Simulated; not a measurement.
**CaC2: single points about a listed cell**

How do energy, forces, pressure and gap of CaC2 change under moves of single atoms, random distortions, further strains and shifts, other functionals? Each case is one self-consistent run.

Method: DFT PBE+D3(BJ), scalar-relativistic, plane waves, PAW.

**1. The system as given**

Symmetry: C2/m, No. 12, monoclinic system. Conventional cell: a = 25.344 Å, b = 16.035 Å, c = 13.848 Å, α = 90.00°, β = 107.12°, γ = 90.00°. Around Ca (site symmetry 2/m) lie 2 C at 2.24 Å. C (site symmetry m) has 1 Ca at 2.24 Å as nearest neighbours.

Structure file:

```
Ca C
1.0
    12.67181   -8.01772    0.00000
    12.67181    8.01772    0.00000
    -4.07556    0.00000   13.23420
Ca C
1 2
Direct
  0.00000 0.00000 0.00000
  0.00000 0.00000 0.83850
  0.00000 0.00000 0.16150
```

The structure comes from the Materials Project (structure only).

**2. Reference: the cell as listed**

Contents of input.yaml:

```yaml
crystal:
  lattice:
    - [12.67181, -8.017719, 0.0]
    - [12.67181, 8.017719, 0.0]
    - [-4.075561, 0.0, 13.234203]
  atoms:
    - { symbol: Ca, position: [0.0, 0.0, 0.0] }
    - { symbol: C, position: [2.0e-06, 2.0e-06, 0.838498], spin: -1.0 }
    - { symbol: C, position: [0.999998, 0.999998, 0.161502], spin: 1.0 }
basis:
  ecutwfc: 420
kpoints:
  mp_grid: { grid: [2, 2, 2] }
hamiltonian:
  xc: pbe
  dispersion: d3bj
scf:
  occupations: { method: gaussian, width: 0.02 }
output:
  forces: true
  stress: true
  eigenvalues: true
  populations: true
  write_density: true
  write_potential: true
  elf: true
  volumetric_format: npy
magnetization:
  spin_polarized: true
```

Command:

```
dft run input.yaml --threads 1 --pin off --max-ram 2560MiB --backend cpu --events-out ev --progress --plain --runs-dir out
```

Output:

```text
Warning: RAYON_NUM_THREADS=1 ignored (pool sized by the plan → 1); use --threads N
Engine: dft, aarch64-unknown-linux-gnu
Pseudopotentials: kind: paw
Pseudopotential: Ca, paw, valence charge 10, recommended cutoff 420 eV (normal), Ca.paw
Pseudopotential: C, paw, valence charge 4, recommended cutoff 420 eV (normal), C.paw
Functional definition: PBE
  parameter kappa = 0.804
  parameter beta = 0.06672455060314922
  exchange = pbe_x(kappa = kappa, mu = beta*pi^2/3)
  correlation = pbe_c(beta = beta)
Crystal: 3 atoms, lattice volume = 2689.164 Å³
Basis set: ecut = 420 eV, 52529 PW (Γ), exchange–correlation on 216×216×192 points (8 copies of the dense FFT grid, shifted against one another)
Bands: 14, of which v1, the nominal top of the filled ones, is band 9 counted from 1 (8 counted from 0)
Symmetry: 2 space group operations
Space group: Cm (ITA 8), of the structure as read, at distance tolerance 1.4e-4 Å
Magnetic group: BNS 12.60 (UNI 67), of the structure as read, at distance tolerance 1.4e-4 Å
k-points: 6 of 8
Non-local potential: Ca, projectors of the file, l = 0: 3, l = 1: 2, l = 2: 2
Non-local potential: C, projectors of the file, l = 0: 2, l = 1: 2, l = 2: 1
PAW form: soft (Blöchl's): semilocal exchange-correlation on the pseudo side does not see the compensation charge
PAW one-centre angular grid: Ca, 110 points (default); XC on 64 Gauss nodes
PAW one-centre angular grid: C, 110 points (default); XC on 64 Gauss nodes
Initial density: superposition of atomic densities (neutral atoms: chi_scale 0, normalization atom)
Starting moments: Σ|m| = 2 μB on 2 of 3 sites
Starting magnetic order: antiferromagnet; an inversion exchanges its spin sublattices: spin-degenerate at every k-point
Initial wavefunctions: pseudopotential atomic-orbital guess
Functional: x = pbe(κ = 0.804, μ = 0.2195149727645171), c = pbe(β = 0.06672455060314922)
SCF iter   1: F=—  HF=-2307.468552 eV  |F-HF|=—  |Δ(HF+E_count)|=         —  Δρ=9.20e-3 (↑9.20e-3 ↓9.20e-3)  dr2=4.92e0  dr2_m=1.60e0  M=0.000 μB ∫|m|=5.144 μB  β_m=1.00  ethr=3.10e-3  ⟨swp⟩=16.2  Hψ=1556  notcnv=0
preconditioner: auto → Resta (q_TF=auto, 1.184 Å⁻¹)  ε∞=1.4  [insulator: Δε(μ)=1.173 eV  Ē_g=2.676 eV  σ=0.020 eV  W_gap=1.00  n_scr=72 (ndim 8)  ℏωp=1.8 eV  f_vac=0.872  D(μ)=0.00/eV (n_scr^D=0)  ε∞_Penn≈1.4  vacuum switching on, ρ_ref=5.2e-4 e/Å³]
spin=Collinear: Resta preconditioning applied to the charge; magnetization (m = ρ↑ − ρ↓) channel mixes plain (no charge-response kernel on spin).
SCF iter   2: F=—  HF=-2307.213755 eV  |F-HF|=—  |Δ(HF+E_count)|=   2.55e-1  Δρ=3.06e-3 (↑3.06e-3 ↓3.06e-3)  dr2=1.61e0  dr2_m=9.44e-2  M=0.000 μB ∫|m|=5.546 μB  β_m=1.00  ethr=3.10e-3  ⟨swp⟩=3.5  Hψ=420  notcnv=0  defer=12
SCF iter   3: F=—  HF=-2306.861096 eV  |F-HF|=—  |Δ(HF+E_count)|=   3.53e-1  Δρ=1.91e-3 (↑1.91e-3 ↓1.91e-3)  dr2=2.66e-1  dr2_m=3.08e-2  M=0.000 μB ∫|m|=5.514 μB  β_m=0.30  ethr=3.10e-3  ⟨swp⟩=4.5  Hψ=496  notcnv=0  defer=12
SCF iter   4: F=—  HF=-2307.077590 eV  |F-HF|=—  |Δ(HF+E_count)|=   2.16e-1  Δρ=1.99e-3 (↑1.99e-3 ↓1.99e-3)  dr2=6.08e-1  dr2_m=2.78e-2  M=0.000 μB ∫|m|=5.628 μB  β_m=1.00  ethr=1.48e-3  ⟨swp⟩=3.8  Hψ=329  notcnv=0  defer=12
SCF iter   5: F=—  HF=-2306.916697 eV  |F-HF|=—  |Δ(HF+E_count)|=   1.61e-1  Δρ=3.37e-4 (↑3.37e-4 ↓3.37e-4)  dr2=1.54e-2  dr2_m=1.27e-3  M=0.000 μB ∫|m|=5.576 μB  β_m=0.30  ethr=1.48e-3  ⟨swp⟩=3.0  Hψ=402  notcnv=0  defer=12
SCF iter   6: F=—  HF=-2306.927537 eV  |F-HF|=—  |Δ(HF+E_count)|=   1.08e-2  Δρ=3.29e-4 (↑3.29e-4 ↓3.29e-4)  dr2=7.60e-3  dr2_m=1.92e-3  M=0.000 μB ∫|m|=5.553 μB  β_m=0.30  ethr=8.58e-5  ⟨swp⟩=4.0  Hψ=390  notcnv=0  defer=12
Mixer restart at iter 6: flushing history
spin-set hold released at iteration 6 (site moments contracting): the magnetisation degrees of freedom join the quasi-Newton model from the next iteration; the mixer history was flushed
SCF iter   7: F=—  HF=-2306.931188 eV  |F-HF|=—  |Δ(HF+E_count)|=   3.65e-3  Δρ=1.71e-4 (↑1.71e-4 ↓1.71e-4)  dr2=4.67e-4  dr2_m=6.58e-4  M=0.000 μB ∫|m|=5.562 μB  β_m=0.40  ethr=4.22e-5  ⟨swp⟩=2.7  Hψ=268  notcnv=0  defer=12
SCF iter   8: F=—  HF=-2306.935971 eV  |F-HF|=—  |Δ(HF+E_count)|=   4.78e-3  Δρ=1.01e-4 (↑1.01e-4 ↓1.01e-4)  dr2=5.97e-5  dr2_m=2.42e-4  M=0.000 μB ∫|m|=5.565 μB  β_m=0.56  ethr=2.59e-6  ⟨swp⟩=2.2  Hψ=268  notcnv=0  defer=12
SCF iter   9: F=—  HF=-2306.937689 eV  |F-HF|=—  |Δ(HF+E_count)|=   1.72e-3  Δρ=2.63e-5 (↑2.61e-5 ↓2.63e-5)  dr2=2.68e-6  dr2_m=1.62e-5  M=0.000 μB ∫|m|=5.566 μB  β_m=0.64  ethr=3.32e-7  ⟨swp⟩=3.0  Hψ=366  notcnv=0  defer=12
SCF iter  10: F=—  HF=-2306.937721 eV  |F-HF|=—  |Δ(HF+E_count)|=   3.19e-5  Δρ=1.01e-5 (↑1.01e-5 ↓9.70e-6)  dr2=1.37e-6  dr2_m=2.16e-6  M=0.000 μB ∫|m|=5.565 μB  β_m=0.78  ethr=1.49e-8  ⟨swp⟩=2.7  Hψ=300  notcnv=0  defer=12
SCF iter  11: F=—  HF=-2306.937724 eV  |F-HF|=—  |Δ(HF+E_count)|=   2.32e-6  Δρ=1.50e-6 (↑1.50e-6 ↓1.39e-6)  dr2=1.25e-7  dr2_m=3.68e-8  M=0.000 μB ∫|m|=5.565 μB  β_m=0.80  ethr=7.63e-9  ⟨swp⟩=2.0  Hψ=216  notcnv=0  defer=12
SCF iter  12: F=—  HF=-2306.937724 eV  |F-HF|=—  |Δ(HF+E_count)|=   4.56e-8  Δρ=1.18e-6 (↑9.24e-7 ↓1.18e-6)  dr2=1.17e-7  dr2_m=1.51e-8  M=0.000 μB ∫|m|=5.565 μB  β_m=0.69  ethr=5.56e-10  ⟨swp⟩=19.1  Hψ=1605  notcnv=0
SCF iter  13: F=-2306.937724 eV  HF=-2306.937724 eV  |F-HF|=1.01e-8  |Δ(HF+E_count)|=   6.80e-9  Δρ=4.74e-7 (↑3.82e-7 ↓4.74e-7)  dr2=1.48e-8  dr2_m=2.75e-9  M=0.000 μB ∫|m|=5.565 μB  ethr=5.56e-10  ⟨swp⟩=6.0  Hψ=869  notcnv=0
SCF 1 converged in 13 iterations: F = -2306.937724 eV  dr2 = 1.48e-8
WARN: The output density's exchange-correlation potential varies sharply where the density is thin. Do not read a vacuum level from v_tot or v_xc, or from such a field of the output density. On a cell that repeats whose density bears no net charge and no dipole along the vacuum's axis use v_es (v_loc + v_h of the components); under efield.dipole_correction with no amplitude use v_es + v_field, which holds any external_charges[].barrier, or the levels of the report's work_function block, which leave it out; under a non-zero efield.amplitude the vacuum is tilted and has no level; on a cell that repeats and bears such a dipole with no correction it is tilted too, and efield.dipole_correction with no amplitude gives each side of its ramp a level where efield: is served; in a cell that repeats whose density bears a net charge (total_charge, or a fill off its count) it is curved and has none; of a slab under crystal.periodic whose density bears no net charge use v_es, which has a level on each side, short of where the two are joined; of another it falls or rises all the way out and has none; of a slab beside external_charges read slab_vacuum_level instead, which it has where they leave it neutral. The grid or the basis barely resolves most such structure, and the values can differ between equally converged runs; as a rule a tighter scf.convergence.dr2_threshold does not remove it. Where the density itself ripples (under the LDA too) a higher basis.ecutwfc lessens it. The files hold the spikes' plane waves up to the density's cutoff. Files: v_tot_of_output_density and the like, and their columns of v_z.tsv (output.write_potential); v_xc_of_output_density and the like, and their columns of v_comp_z.tsv (output.write_potential_components). Measured: with its Gaussian average of σ = 0.25 Å subtracted twice, the exchange-correlation potential is over 0.1 eV at 6066 of the grid points where the equally averaged density (valence and model cores) is under 1e-3 e/Å³, and 2.25 eV at the most among them, at an averaged density of 5.4e-6 e/Å³. The input density's (outcome.potential() and, of a run that writes arrays, v_tot and v_xc) is over 0.1 eV, so measured, at 5785 points of its own thin density, 2.25 eV at the most. See output.write_potential in the manual, Limitations
SCF converged after 13 iterations
Magnetization: 0.0000 μB (9.0000 up, 9.0000 down)
Absolute magnetization: 5.5759 μB (∫|ρ↑−ρ↓|, with the PAW one-centre terms)
Spin contamination: 2.7805 ħ² per cell (⟨S²⟩ above its minimum at these occupations)
Per-site moments (μB) at R_I (Å): [(5.417927299095279e-6, 0.9225232932221222), (-1.6084830539833301, 0.9225232932221225), (1.6084639009225494, 0.9225232932221222)]
Free energy (F): -2306.937724 eV
Harris-Foulkes:  -2306.937724 eV  (|F-HF|=1.01e-8)
Internal energy: -2306.937724 eV  (E = F + TS)
E sigma→0 (E₀):  -2306.937724 eV
Fermi energy:    -3.719725 eV
--- Per-component energies (eV) ---
  E_band       = -325.068277
  E_kinetic    = 438.648743
  E_local      = -2832.413203  (includes V_loc(G=0)·N_el)
  E_nonlocal   = 121.354653
  E_hartree    = 1152.278300
  E_xc         = -227.538268
  E_vxc        = -282.048223  (∫ρ·V_xc dr)
  E_paw        = -1054.476170  (= ΣΔE_a)
  E_vpaw       = -75.168860  (= ΣTr[D̂ρ^β])
  E_aug_tail   = 0.000000  (compensation charges beyond the density's cutoff)
  E_ewald      = 95.259620
  E_disp       = -0.051397  (pairwise vdW)
  E_smearing   = -0.000000  (= −TS)
  E_closure    = 0.000000  (closes the sum)
  Σ components = -2306.937724   (vs F -2306.937724, Δ=0.00e0)
--- Forces (eV/Å), atoms counted from 1 ---
  atom   1  Ca     0.00000186     0.00000000    -0.00000550
  atom   2  C      0.09839114     0.00000000    -0.31610551
  atom   3  C     -0.09838228    -0.00000000     0.31607613
  max |Σ_I F_I| component: 3.49e-5 eV/Å
--- Stress (GPa, compression-positive) ---
        0.007900       0.000000      -0.025574
        0.000000       0.000084      -0.000000
       -0.025574      -0.000000       0.081549
  P = ⅓ Tr σ = 0.0298 GPa (0.298 kbar)
--- Band table (eV; the first three rows and the last of 12) ---
  k-point 0 ↑: bands = ["-45.3194", "-26.4854", "-26.4854", "-26.2476", "-13.0776", "-9.9789", "-5.0410", "-4.9494", "-4.9493", "-2.4902", "-2.4900", "-2.1496", "-2.0327", "-0.9112"]
  k-point 1 ↑: bands = ["-45.3194", "-26.4854", "-26.4854", "-26.2476", "-13.0776", "-9.9789", "-5.0408", "-4.9494", "-4.9493", "-2.4901", "-2.4899", "-2.1501", "-2.0342", "-0.9111"]
  k-point 2 ↑: bands = ["-45.3194", "-26.4854", "-26.4854", "-26.2476", "-13.0776", "-9.9789", "-5.0410", "-4.9494", "-4.9493", "-2.4902", "-2.4901", "-2.1491", "-2.0326", "-0.9111"]
  k-point 5 ↓: bands = ["-45.3194", "-26.4854", "-26.4854", "-26.2476", "-13.0778", "-9.9788", "-5.0410", "-4.9495", "-4.9494", "-2.4900", "-2.4899", "-2.1494", "-2.0340", "-0.9110"]
--- Löwdin populations: 3 sites ---
  site symbol       q [e]    m [muB]
     0     Ca      8.1569    -0.0000
     1      C      4.7375    -2.7361
     2      C      4.7375     2.7361
  spilling = 0.020455 (of n_electrons = 18.000000)
```

Run time: 2.2 min. Hardware: 1 thread of Arm Neoverse N1, shared host; peak memory 2.1 GiB.

Per atom:

| atom | moment in the atom's sphere (μB) | Löwdin electrons |
| --- | --- | --- |
| Ca1 | 0.00 | 8.16 |
| C2 | -1.61 | 4.74 |
| C3 | 1.61 | 4.74 |

The Löwdin counts miss 0.37 of the 18 electrons, which the atomic orbitals do not span, so they are no charges.

Axes a, b and c in the maps are those of this run's conventional cell (a, b, c = 25.344, 16.035, 13.848 Å).

Density in a lattice plane of the grid's cell (edges 25.34 and 13.85 Å, at 0.000 of the third edge), which holds Ca and C.

Ten even steps from '0' (0.00 e/Å³) to '9' (6.93 e/Å³):
```
000000000000000000000000
100000000000000000000000
000000000000000000000000
000000000000000000000000
000000000000000000000000
000000000000000000000000
000000000000000000000000
100000000000000000000000
000000000000000000000000
900000000000000000000000
```
Columns run along the first of these edges and rows up along the second, over one cell in 24 and 10 even steps from the bottom left corner. Atoms in the plane (fractional): Ca at (0.00, 0.00), C at (1.00, 0.84), C at (0.00, 0.16).

ELF in the same plane.

Ten even steps from '0' (0.00) to '9' (0.87):
```
894000000000000000000002
981000000000000000000049
410000000000000000000014
000000000000000000000000
000000000000000000000000
000000000000000000000000
441000000000000000000001
994000000000000000000018
820000000000000000000049
850000000000000000000005
```
Columns run along the first of these edges and rows up along the second, over one cell in 24 and 10 even steps from the bottom left corner. Atoms in the plane (fractional): Ca at (0.00, 0.00), C at (1.00, 0.84), C at (0.00, 0.16).

Both are smooth fields of the valence electrons: close to the nuclei they are not physical.

Spin density (up less down) in a lattice plane of the grid's cell (edges 25.34 and 13.85 Å, at 0.000 of the third edge), which holds Ca and C.

Ten even steps from ' ' (-0.75 e/Å³) to '@' (0.75 e/Å³):
```
--============++====++==++++====++==++++========
  ============++++++==++++++++++++==============
============++++++==++========++++++============
==========++========++++++==++++================
++++++++++==++++====++==++++==++++====++========
++++++++++++++++++====++======++++++++==++++++++
++++++++++++++======++++++++==++======++++++++++
@@++++++++++++++============++======++++++++++++
**++++++++====++==++++====++==++++==++++++++++++
==============++++++==++++==++======++++++++++++
```
Columns run along the first of these edges and rows up along the second, over one cell in 24 and 10 even steps from the bottom left corner. Atoms in the plane (fractional): Ca at (0.00, 0.00), C at (1.00, 0.84), C at (0.00, 0.16).

Maxima of ELF outside the ion cores: 0.91 beside C, off the lines to its neighbours, 0.8 Å from C; 0.88 in the shell around C, 0.8 Å from C.

(Part 1 of 4 ends here.)
